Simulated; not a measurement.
# C: stress in a strained cell

C is deformed so: equal xx and yy strain of +2 %. What stress and forces result, by LAPW, PAW and all-electron datasets made for the crystal?

Program: an electronic-structure code. Level of theory: DFT PBE, scalar-relativistic. These are calculated values, not measurements.

### 1 The structure to begin with

Symmetry: Fd-3m, No. 227, cubic system. Conventional cell: a = 3.567 Å, b = 3.567 Å, c = 3.567 Å, α = 90.00°, β = 90.00°, γ = 90.00°. C (site symmetry -43m) has 4 C at 1.54 Å as nearest neighbours.

Structure file:

```cif
data_structure
_symmetry_space_group_name_H-M 'P 1'
_symmetry_Int_Tables_number 1
_cell_length_a 2.5221
_cell_length_b 2.5221
_cell_length_c 2.5221
_cell_angle_alpha 60.000
_cell_angle_beta 60.000
_cell_angle_gamma 60.000
_cell_volume 11.34
loop_
_atom_site_label
_atom_site_type_symbol
_atom_site_fract_x
_atom_site_fract_y
_atom_site_fract_z
_atom_site_occupancy
C1 C 0.50000 0.50000 0.50000 1
C2 C 0.75000 0.75000 0.75000 1
```

Atoms are numbered in the order of the input: C1, C2.

### 2 After the deformation

Space group Fd-3m before, I4_1/amd after.

### 3 Full-potential LAPW

Input file input.yaml:

```yaml
crystal:
  lattice:
    - [0.0, 1.819068, 1.7834]
    - [1.819068, 0.0, 1.7834]
    - [1.819068, 1.819068, 0.0]
  atoms:
    - { symbol: C, position: [0.5, 0.5, 0.5] }
    - { symbol: C, position: [0.75, 0.75, 0.75] }
kpoints:
  mp_grid: { grid: [20, 20, 20] }
  band_path:
    path:
      - [0.0, 0.0, 0.0]
      - [0.0, 0.5, 0.5]
      - [0.25, 0.75, 0.5]
      - [0.0, 0.5, 0.0]
      - [0.0, 0.0, 0.0]
      - [0.5, 0.5, 0.0]
      - [0.38005, 0.61995, 0.0]
      - [-0.38005, 0.38005, 0.0]
      - [0.0, 0.0, 0.0]
    npoints: 5
scf:
  occupations: { method: fermi_dirac, width: 0.08 }
hamiltonian:
  xc: pbe
  pseudopotentials: { kind: all_electron, lapw: { basis_error: 0.0005 } }
output:
  forces: true
  stress: true
  eigenvalues: true
```

Started as:

```bash
$ dft run input.yaml --threads 1 --pin off --max-ram 3072MiB --backend cpu --events-out ev --progress --plain --runs-dir out
```

Standard output, shortened:

```text
LAPW: plane waves up to 11.192 Å⁻¹, error target 5.0e-4 eV per atom; small_component_spin mean_spin; C in spheres of 0.783 Å, 6 of its electrons in bands, Dirac shells []
[...]
Pseudopotentials: kind: all_electron
Pseudopotential: C, LAPW, valence charge 6, Koelling and Harmon's equation, gaussian nucleus
Functional definition: PBE
[...]
Crystal: 2 atoms, lattice volume = 11.803 Å³
Basis set: ecut = 477.27382241070745 eV, 283 PW (Γ), exchange–correlation at level 2
Bands: 10, of which v1, the nominal top of the filled ones, is band 6 counted from 1 (5 counted from 0)
Symmetry: 16 space group operations
Space group: I41/amd (ITA 141), of the structure as read, at distance tolerance 2.3e-5 Å
k-points: 641 of 8000
[...]
SCF iter   1: F=—  HF=-2073.978578 eV  |F-HF|=—  |Δ(HF+E_count)|=         —  Δρ=1.26e-1  dr2=1.35e0  ethr=1.12e-2  ⟨swp⟩=2.0  Hψ=47403  notcnv=0
[...]
the basis was enlarged: its passes take 71.0 KiB over the memory plan, 1 of 1 planned eigensolver slots
SCF iter   5: F=-2073.440501 eV  HF=-2073.440501 eV  |F-HF|=6.34e-8  |Δ(HF+E_count)|=   6.23e-6  Δρ=3.04e-5  dr2=2.97e-8  ethr=2.14e-8  ⟨swp⟩=3.0  Hψ=16656  notcnv=0
[...]
NSCF: frozen V_eff on 41 k-points
SCF converged after 5 iterations
Free energy (F): -2073.440501 eV
[...]
E sigma→0 (E₀):  -2073.440501 eV
Fermi energy:    14.854565 eV
[...]
--- Forces (eV/Å), atoms counted from 1 ---
  atom   1  C      0.00000000     0.00000000     0.00000000
  atom   2  C      0.00000000     0.00000000     0.00000000
[...]
--- Stress (GPa, compression-positive) ---
      -20.220291       0.000000       0.000000
        0.000000     -20.220291       0.000000
        0.000000       0.000000      -2.914299
  P = ⅓ Tr σ = -14.4516 GPa (-144.516 kbar)
--- Band table (eV; the first three rows and the last of 641) ---
  k-point 0: bands = ["-252.9876", "-252.9778", "-8.0322", "12.8178", "12.8178", "13.1018", "18.2458", "18.4867", "18.4867", "25.3472"]
[...]
```

It took 20 s on 1 thread of Intel Xeon 6975P-C (Granite Rapids), shared host; peak memory 0.68 GiB.

In short: pressure -14.45 GPa; gap 3.56 eV.

### 4 PAW on the default files

Input file input.yaml:

```yaml
crystal:
  lattice:
    - [0.0, 1.819068, 1.7834]
    - [1.819068, 0.0, 1.7834]
    - [1.819068, 1.819068, 0.0]
  atoms:
    - { symbol: C, position: [0.5, 0.5, 0.5] }
    - { symbol: C, position: [0.75, 0.75, 0.75] }
kpoints:
  mp_grid: { grid: [20, 20, 20] }
scf:
  occupations: { method: fermi_dirac, width: 0.08 }
hamiltonian:
  xc: pbe
  pseudopotentials: { kind: paw }
output:
  forces: true
  stress: true
  eigenvalues: true
  efg: { contact_densities: true }
  write_density: true
  write_potential: true
  elf: true
  volumetric_format: npy
```

Started as:

```bash
$ dft run input.yaml --threads 1 --pin off --max-ram 3072MiB --backend cpu --events-out ev --progress --plain --runs-dir out
```

Standard output, shortened:

```text
[...]
Pseudopotentials: kind: paw
Pseudopotential: C, paw, valence charge 4, recommended cutoff 420 eV (normal)
[... 1 set-up line as earlier in the session ...]
[...]
Crystal: 2 atoms, lattice volume = 11.803 Å³
Basis set: ecut = 420 eV, 257 PW (Γ), exchange–correlation on 36×36×36 points (8 copies of the dense FFT grid, shifted against one another)
Bands: 8, of which v1, the nominal top of the filled ones, is band 4 counted from 1 (3 counted from 0)
[... 2 set-up lines as earlier in the session ...]
k-points: 641 of 8000
[...]
SCF iter   1: F=—  HF=-501.588222 eV  |F-HF|=—  |Δ(HF+E_count)|=         —  Δρ=2.23e-3  dr2=3.03e-4  ethr=1.77e-3  ⟨swp⟩=4.6  Hψ=32978  notcnv=0
[...]
E sigma→0 (E₀):  -501.588228 eV
Fermi energy:    14.552883 eV
[...]
--- Forces (eV/Å), atoms counted from 1 ---
  atom   1  C      0.00000000     0.00000000     0.00000000
  atom   2  C      0.00000000     0.00000000     0.00000000
[...]
--- Stress (GPa, compression-positive) ---
      -20.166364       0.000000       0.000000
        0.000000     -20.166364       0.000000
        0.000000       0.000000      -2.875940
  P = ⅓ Tr σ = -14.4029 GPa (-144.029 kbar)
--- PAW observables at the nuclei: V_zz in 10²¹ V/m², potentials from the cell's mean, atoms counted from 1 ---
  atom   1  C  V_zz =    -0.089351   η = 0.0000   by run symmetry: allowed
            electrostatic potential = -418.332086 V   contact ρ = 866.351981 e/Å³
  atom   2  C  V_zz =    -0.089351   η = 0.0000   by run symmetry: allowed
            electrostatic potential = -418.332086 V   contact ρ = 866.351981 e/Å³
--- Band table (eV; the first three rows and the last of 641) ---
  k-point 0: bands = ["-8.3407", "12.5137", "12.5137", "12.7990", "17.9400", "18.1809", "18.1809", "24.9923"]
[...]
```

It took 3.6 s on 1 thread of Intel Xeon 6975P-C (Granite Rapids), shared host; peak memory 0.42 GiB.

This run gives: pressure -14.40 GPa; gap on the k mesh 3.57 eV; Vzz C1 -0.09 (η = 0.00) (10²¹ V/m²).

The fields are shown in the conventional cell of this run's space group, carried over from its grid by interpolation.

Density in a lattice plane of the grid's cell (edges 2.57 and 3.57 Å, at 0.000 of the third edge), which holds C.

Ten even steps from ' ' (0.08 e/Å³) to '@' (1.84 e/Å³):
```
              ..........            
                                    
                                    
......                          ....
::::::....                  ....::::
====--::....              ....::--==
****++==::....          ....::==++**
%%%%##++==::....      ....::==++##%%
@@@@%%##++--::..........::--++##%%@@
@@@@@@%%##++==--::::::--==++##%%@@@@
@@@@@@@@%%**++++======++++**%%@@@@@@
%%@@@@@@%%########**########%%@@@@@@
**########%%@@@@@@%%@@@@@@%%########
====++++**%%@@@@@@@@@@@@@@%%**++++==
::::--==++**%%@@@@@@@@@@%%**++==--::
......::--++##%%@@@@@@%%##++--::....
    ....::==++##%%%%%%##++==::....  
      ....::==++******++==::....    
        ....::--======--::....      
          ......::::::......        
```
Columns run along the first of these edges and rows up along the second, over one cell in 18 and 20 even steps from the bottom left corner. Atoms in the plane (fractional): C at (0.00, 0.50), C at (0.50, 0.25).

ELF in the same plane.

Values, 12 rows by 8 columns:
```
0.04 0.04 0.05 0.12 0.17 0.12 0.05 0.04
0.16 0.11 0.05 0.03 0.03 0.03 0.05 0.11
0.49 0.38 0.17 0.04 0.02 0.04 0.17 0.38
0.65 0.59 0.37 0.11 0.03 0.11 0.37 0.59
0.26 0.42 0.52 0.33 0.17 0.33 0.52 0.42
0.02 0.33 0.75 0.67 0.49 0.67 0.75 0.33
0.27 0.68 0.92 0.83 0.61 0.83 0.92 0.68
0.65 0.85 0.93 0.70 0.25 0.70 0.93 0.85
0.48 0.66 0.74 0.36 0.02 0.36 0.74 0.66
0.15 0.32 0.51 0.41 0.24 0.41 0.51 0.32
0.04 0.12 0.36 0.56 0.62 0.56 0.36 0.12
0.02 0.04 0.16 0.38 0.50 0.38 0.16 0.04
```
Columns run along the first of these edges and rows up along the second, over one cell in 8 and 12 even steps from the bottom left corner. Atoms in the plane (fractional): C at (0.00, 0.50), C at (0.50, 0.25).

Both are smooth fields of the valence electrons: close to the nuclei they are not physical.

The highest ELF values outside the cores: 0.94 on the C–C line, 0.7 Å from C.

### 5 Datasets made for this crystal

Changes to input.yaml since step 4:

```diff
@@ -14,3 +14,3 @@
   xc: pbe
-  pseudopotentials: { kind: paw }
+  pseudopotentials: { kind: all_electron, datasets: crystal }
 output:
@@ -20,5 +20 @@
   efg: { contact_densities: true }
-  write_density: true
-  write_potential: true
-  elf: true
-  volumetric_format: npy
```

Started as:

```bash
$ dft run input.yaml --threads 1 --pin off --max-ram 3072MiB --backend cpu --events-out ev --progress --plain --runs-dir out
```

Standard output, shortened:

```text
[...]
[... 1 set-up line as earlier in the session ...]
Pseudopotential: C, paw, valence charge 4, recommended cutoff 540 eV (normal), Koelling and Harmon's equation, gaussian nucleus
[... 1 set-up line as earlier in the session ...]
[...]
Crystal: 2 atoms, lattice volume = 11.803 Å³
Basis set: ecut = 540 eV, 331 PW (Γ), exchange–correlation on 40×40×40 points (8 copies of the dense FFT grid, shifted against one another)
Bands: 8, of which v1, the nominal top of the filled ones, is band 4 counted from 1 (3 counted from 0)
[... 2 set-up lines as earlier in the session ...]
k-points: 641 of 8000
[...]
SCF iter   1: F=—  HF=-2073.796672 eV  |F-HF|=—  |Δ(HF+E_count)|=         —  Δρ=1.37e-1  dr2=1.52e0  ethr=1.85e-2  ⟨swp⟩=2.0  Hψ=30928  notcnv=0
[...]
  The terms above E_closure are by the made datasets' own strengths, without shells solved beside the bands.
--- Forces (eV/Å), atoms counted from 1 ---
  atom   1  C      0.00000000     0.00000000     0.00000000
  atom   2  C     -0.00000000     0.00000000     0.00000000
[...]
--- Stress (GPa, compression-positive) ---
      -20.221250       0.000000       0.000000
        0.000000     -20.221250       0.000000
        0.000000       0.000000      -2.914054
  P = ⅓ Tr σ = -14.4522 GPa (-144.522 kbar)
--- PAW observables at the nuclei: V_zz in 10²¹ V/m², potentials from the cell's mean, atoms counted from 1 ---
  atom   1  C  V_zz =    -0.080657   η = 0.0000   by run symmetry: allowed
            electrostatic potential = -418.381634 V   contact ρ = 866.495020 e/Å³
  atom   2  C  V_zz =    -0.080657   η = 0.0000   by run symmetry: allowed
            electrostatic potential = -418.381634 V   contact ρ = 866.495020 e/Å³
--- Band table (eV; the first three rows and the last of 641) ---
  k-point 0: bands = ["-8.0321", "12.8178", "12.8178", "13.1018", "18.2458", "18.4867"]
[...]
```

Wall time 15 s (1 thread of Intel Xeon 6975P-C (Granite Rapids), shared host); peak memory 0.66 GiB.

In short: pressure -14.45 GPa; gap on the k mesh 3.56 eV; Vzz C1 -0.08 (η = 0.00) (10²¹ V/m²).

### 6 Stress and forces compared

Stress (GPa, compression positive):

| method | xx | yy | zz | yz | xz | xy |
| --- | --- | --- | --- | --- | --- | --- |
| LAPW | -20.22 | -20.22 | -2.91 | 0.00 | 0.00 | 0.00 |
| PAW | -20.17 | -20.17 | -2.88 | 0.00 | 0.00 | 0.00 |
| crystal datasets | -20.22 | -20.22 | -2.91 | 0.00 | 0.00 | 0.00 |

| method | pressure (GPa) | gap on the k mesh (eV) | Vzz C1 (10²¹ V/m²) | SCF cycles, all passes |
| --- | --- | --- | --- | --- |
| LAPW | -14.45 | 3.56 | – | 5 |
| PAW | -14.40 | 3.57 | -0.09 | 6 |
| crystal datasets | -14.45 | 3.56 | -0.08 | 6 |

### 7 Summary of results

| quantity | value |
| --- | --- |
| pressure | LAPW -14.45, PAW -14.40, crystal datasets -14.45 GPa |
| largest shear or deviatoric stress (LAPW) | 11.54 GPa |

What this shows: The largest part of the stress beyond the pressure is 11.54 GPa in size, in the zz component; the atoms are carried along and not relaxed. No run of the undeformed cell stands beside it, so the pressure holds what the given cell had before the change. PAW: stress within 0.05 GPa of LAPW. Crystal datasets: stress within 0.01 GPa of LAPW.
